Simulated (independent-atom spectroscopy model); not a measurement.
**Gd2CBr: what X-rays and electrons would show**

What would one expect for Gd2CBr? Wanted: its core-loss edges, its photoelectron survey, its X-ray refractive index and its thin-foil X-ray spectrum.

Method: independent atoms, textbook formulas over atomic cross sections; no chemical shifts or fine structure; level and line energies, yields and scattering factors come from tables; computed with independent-atom spectroscopy model, version 2.

## (1) Composition and density

```
formula          : Gd2CBr
density          : 7.825 g/cm³ (from a DFT-relaxed cell)
molar mass       : 406.42 g/mol
atoms per volume : 46.4 per nm³
```

```tsv
element	atoms (%)	mass (%)
Gd	50.0	77.4
C	25.0	3.0
Br	25.0	19.7
```

## (2) Core-loss edges

Model: core-loss signal of a thin specimen = atoms x partial cross section (first Born, Dirac-Hartree-Slater continuum), each subshell from its own tabulated edge; single scattering, no white lines; K, p, d and f edges from 35 to 3200 eV, the lower partner alone where a pair is split widely.

The inputs of this calculation:

```json
{
  "elements": ["Gd", "C", "Br"],
  "counts": [2, 1, 1],
  "density": 7.825,
  "beam_energy": 200,
  "collection_angle": 50,
  "window": 200
}
```

Units: density in g/cm³, beam_energy in keV, collection_angle in mrad, window in eV.

The script writes no log. Its result record:

```text
{
  "status": "converged",
  "edge_element": ["Br", "Gd", "Br", "Gd", "C", "Gd", "Gd", "Br"],
  "edge_name": ["M45", "N45", "M23", "N23", "K", "M45", "M3", "L23"],
  "edge_energy [eV]": [69.0, 142.6, 182.0, 271.0, 284.2, 1189.6, 1544.0, 1550.0],
  "edge_cross_section [b]": [194190.0, 31251.0, 19828.0, 7751.3, 9755.0, 4488.4, 534.09, 1270.8],
  "edge_signal [% of strongest]": [100.0, 32.186, 10.21, 7.9832, 5.0234, 4.6227, 0.55007, 0.65441]
}
```

Spectrum (EELS), without widths or background.

```
Br M45 69.00       100 ################################
Gd N45 142.6      32.2 ##########################
Br M23 182.0      10.2 ####################
Gd N23 271.0      7.98 ##################
   C K 284.2      5.02 ################
 Gd M45 1190      4.62 ###############
  Gd M3 1544     0.550 ####
 Br L23 1550     0.654 #####
```
(bars on a logarithmic scale, % of the strongest)

## (3) Photoelectron survey

Model: photoelectron survey: area = atoms x Dirac-Hartree-Slater cross section x dipole angular factor (unpolarised) x TPP-2M path with the stated gap; tabulated elemental binding energies, no chemical shifts, flat transmission; full shells over 14 eV, above 150 eV kinetic energy and 1 percent.

The inputs of this calculation:

```json
{
  "elements": ["Gd", "C", "Br"],
  "counts": [2, 1, 1],
  "density": 7.825,
  "photon_energy": 5414.7,
  "source_analyser_angle": 54.7,
  "valence_electrons": 29,
  "tpp_gap_parameter": 0.0
}
```

Units: density in g/cm³, photon_energy in eV, source_analyser_angle in degrees, tpp_gap_parameter in eV.

The script writes no log. Its result record:

```text
{
  "status": "converged",
  "peak_element": ["Gd", "Gd", "Gd", "Br", "Br", "Br", "Gd", "Gd", "Gd", "Gd", "Gd", "Gd", "Br", "Br", "Gd", "Br", "Gd"],
  "peak_orbital": ["5p", "5s", "4d", "3p3/2", "3p1/2", "3s", "4p3/2", "4p1/2", "4s", "3d5/2", "3d3/2", "3p3/2", "2p3/2", "2p1/2", "3p1/2", "2s", "3s"],
  "peak_binding [eV]": [20.0, 36.0, 142.6, 182.0, 189.0, 257.0, 271.0, 286.0, 378.6, 1189.6, 1221.9, 1544.0, 1550.0, 1596.0, 1688.0, 1782.0, 1881.0],
  "peak_area [% of strongest]": [6.2691, 2.6191, 29.885, 5.4875, 2.9927, 5.5289, 27.208, 15.105, 13.971, 80.231, 58.121, 100.0, 32.607, 17.606, 52.959, 25.316, 41.043]
}
```

With kinetic energies (work function left out):

```tsv
peak	binding (eV)	kinetic (eV)	area (%)
Gd 5p	20.0	5394.7	6.27
Gd 5s	36.0	5378.7	2.62
Gd 4d	142.6	5272.1	29.9
Br 3p3/2	182.0	5232.7	5.49
Br 3p1/2	189.0	5225.7	2.99
Br 3s	257.0	5157.7	5.53
Gd 4p3/2	271.0	5143.7	27.2
Gd 4p1/2	286.0	5128.7	15.1
Gd 4s	378.6	5036.1	14.0
Gd 3d5/2	1189.6	4225.1	80.2
Gd 3d3/2	1221.9	4192.8	58.1
Gd 3p3/2	1544.0	3870.7	100
Br 2p3/2	1550.0	3864.7	32.6
Br 2p1/2	1596.0	3818.7	17.6
Gd 3p1/2	1688.0	3726.7	53.0
Br 2s	1782.0	3632.7	25.3
Gd 3s	1881.0	3533.7	41.0
```

Spectrum (XPS), without widths or background.

```
   Gd 5p 20.00      6.27 ##
   Gd 5s 36.00      2.62 #
   Gd 4d 142.6      29.9 ##########
Br 3p3/2 182.0      5.49 ##
Br 3p1/2 189.0      2.99 #
   Br 3s 257.0      5.53 ##
Gd 4p3/2 271.0      27.2 #########
Gd 4p1/2 286.0      15.1 #####
   Gd 4s 378.6      14.0 ####
 Gd 3d5/2 1190      80.2 ##########################
 Gd 3d3/2 1222      58.1 ###################
 Gd 3p3/2 1544       100 ################################
 Br 2p3/2 1550      32.6 ##########
 Br 2p1/2 1596      17.6 ######
 Gd 3p1/2 1688      53.0 #################
    Br 2s 1782      25.3 ########
    Gd 3s 1881      41.0 #############
```
(% of the strongest)

## (4) δ and β against photon energy

Model: refractive index n = 1 - delta + i beta from Henke atomic scattering factors, independent atoms (rough under about 100 eV); 1/e length of the intensity, critical angle sqrt(2 delta) where beta is under 0.3 delta.

The inputs of this calculation:

```json
{
  "elements": ["Gd", "C", "Br"],
  "counts": [2, 1, 1],
  "density": 7.825,
  "photon_energy": [148.0, 162.0, 929.7, 1486.7, 1710.0, 2293.2, 6403.8, 9950.0, 12398.4, 22162.9]
}
```

Units: density in g/cm³, photon_energy in eV.

The script writes no log. Its result record:

```text
{
  "status": "converged",
  "delta": [-0.0093764, 0.019713, 0.00084473, 0.00037771, 0.00033811, 0.00023142, 2.9937e-05, 1.32e-05, 8.6388e-06, 2.7491e-06],
  "beta": [0.054497, 0.019071, 0.00022893, 0.00023773, 0.00021567, 8.51e-05, 2.319e-06, 1.8213e-06, 8.2253e-07, 1.1953e-07],
  "attenuation_length [um]": [0.012233, 0.031935, 0.46357, 0.27915, 0.26753, 0.50557, 6.6439, 5.4444, 9.6747, 37.243],
  "critical_angle [deg]": ["-", "-", 2.355, "-", "-", "-", 0.44334, 0.29439, 0.23816, 0.13435],
  "electron_density [1/A^3]": 1.9594
}
```

As a table, with the wavelength and the ratio β/δ:

```tsv
energy (eV)	λ (nm)	δ	β	β/δ	1/e length (μm)
148.00	8.377	-0.00938	0.0545	-	0.0122
162.00	7.653	0.0197	0.0191	0.97	0.0319
929.70	1.334	8.45e-04	2.29e-04	0.27	0.464
1486.7	0.8340	3.78e-04	2.38e-04	0.63	0.279
1710.0	0.7251	3.38e-04	2.16e-04	0.64	0.268
2293.2	0.5407	2.31e-04	8.51e-05	0.37	0.506
6403.8	0.1936	2.99e-05	2.32e-06	0.077	6.64
9950.0	0.1246	1.32e-05	1.82e-06	0.14	5.44
12398	0.1000	8.64e-06	8.23e-07	0.095	9.67
22163	0.05594	2.75e-06	1.20e-07	0.043	37.2
```

## (5) X-ray lines from a thin foil

Model: thin-foil X-ray emission: photons = atoms x relativistic binary-encounter-Bethe cross section (averaged denominator) with Coster-Kronig feeding x tabulated yield and branching; no absorption or detector response; main K, L (from Ca) and M (from Gd) lines over 0.5 percent, close pairs merged.

The inputs of this calculation:

```json
{
  "elements": ["Gd", "C", "Br"],
  "counts": [2, 1, 1],
  "density": 7.825,
  "beam_energy": 200.0,
  "range_end": 20
}
```

Units: density in g/cm³, beam_energy in keV, range_end in keV.

The script writes no log. Its result record:

```text
{
  "status": "converged",
  "line_element": ["C", "Gd", "Gd", "Br", "Br", "Br", "Br", "Br", "Gd", "Gd", "Gd", "Gd", "Gd", "Gd", "Gd", "Gd", "Gd", "Gd", "Br", "Br"],
  "line_name": ["Ka1+2", "Ma1+2", "Mb", "Ll", "Ln", "La1+2", "Lb1", "Lb3+4", "Ll", "Ln", "La1+2", "Lb4", "Lb1", "Lb3", "Lb6", "Lb2+15", "Lg1", "Lg2+3", "Ka1+2", "Kb1+3"],
  "line_energy [keV]": [0.2774, 1.1851, 1.2171, 1.2934, 1.3395, 1.4808, 1.5259, 1.5977, 5.362, 6.0495, 6.0543, 6.6873, 6.7131, 6.8316, 6.867, 7.1023, 7.7898, 8.0976, 11.908, 13.29],
  "line_intensity [% of strongest]": [20.536, 57.792, 23.084, 2.3481, 0.88969, 54.513, 23.434, 3.1637, 4.1335, 1.2116, 100.0, 8.6661, 44.846, 12.366, 0.96614, 16.964, 7.8661, 5.1118, 38.292, 5.8415]
}
```

Spectrum (EDX), without widths or background.

```
 C Kα1+2 0.2774      20.5 #######
 Gd Mα1+2 1.185      57.8 ##################
    Gd Mβ 1.217      23.1 #######
    Br Lℓ 1.293      2.35 #
    Br Lη 1.339     0.890 
 Br Lα1+2 1.481      54.5 #################
   Br Lβ1 1.526      23.4 #######
 Br Lβ3+4 1.598      3.16 #
    Gd Lℓ 5.362      4.13 #
    Gd Lη 6.050      1.21 
 Gd Lα1+2 6.054       100 ################################
   Gd Lβ4 6.687      8.67 ###
   Gd Lβ1 6.713      44.8 ##############
   Gd Lβ3 6.832      12.4 ####
   Gd Lβ6 6.867     0.966 
Gd Lβ2+15 7.102      17.0 #####
   Gd Lγ1 7.790      7.87 ###
 Gd Lγ2+3 8.098      5.11 ##
 Br Kα1+2 11.91      38.3 ############
 Br Kβ1+3 13.29      5.84 ##
```
(% of the strongest)

## (6) Results

| quantity | value |
| --- | --- |
| strongest loss edge | Br M45, 69.00 eV |
| strongest photoelectron peak | Gd 3p3/2, 1544 eV |
| δ, β at 22163 eV | 2.75e-06, 1.20e-07 |
| 1/e length at 22163 eV | 37.2 μm |
| critical angle there | 0.134° |
| strongest thin-foil line | Gd Lα1+2, 6.054 keV |

In the loss spectrum the strongest is Br M45 at 69.00 eV; Br gives 69 % of the summed signal with 25 % of the atoms. Gd N23 and C K lie only 13 eV apart and may overlap. In the survey the strongest is Gd 3p3/2 at 1544 eV; Gd gives 83 % of the summed signal with 50 % of the atoms. Gd 3d5/2 follows closely at 80 %. C shows nothing within the model's range and threshold. At this photon energy non-dipole terms, left out here, change the areas. An edge falls between 929.7 and 1487 eV, where β grows with energy instead of falling. In the thin-foil spectrum the strongest is Gd Lα1+2 at 6.054 keV; Gd gives 66 % of the summed signal with 50 % of the atoms. Gd Mα1+2 and Br Lℓ lie only 110 eV apart and may overlap, as may others. Bonding is absent from the model, so shifts and fine structure near edges are missing.
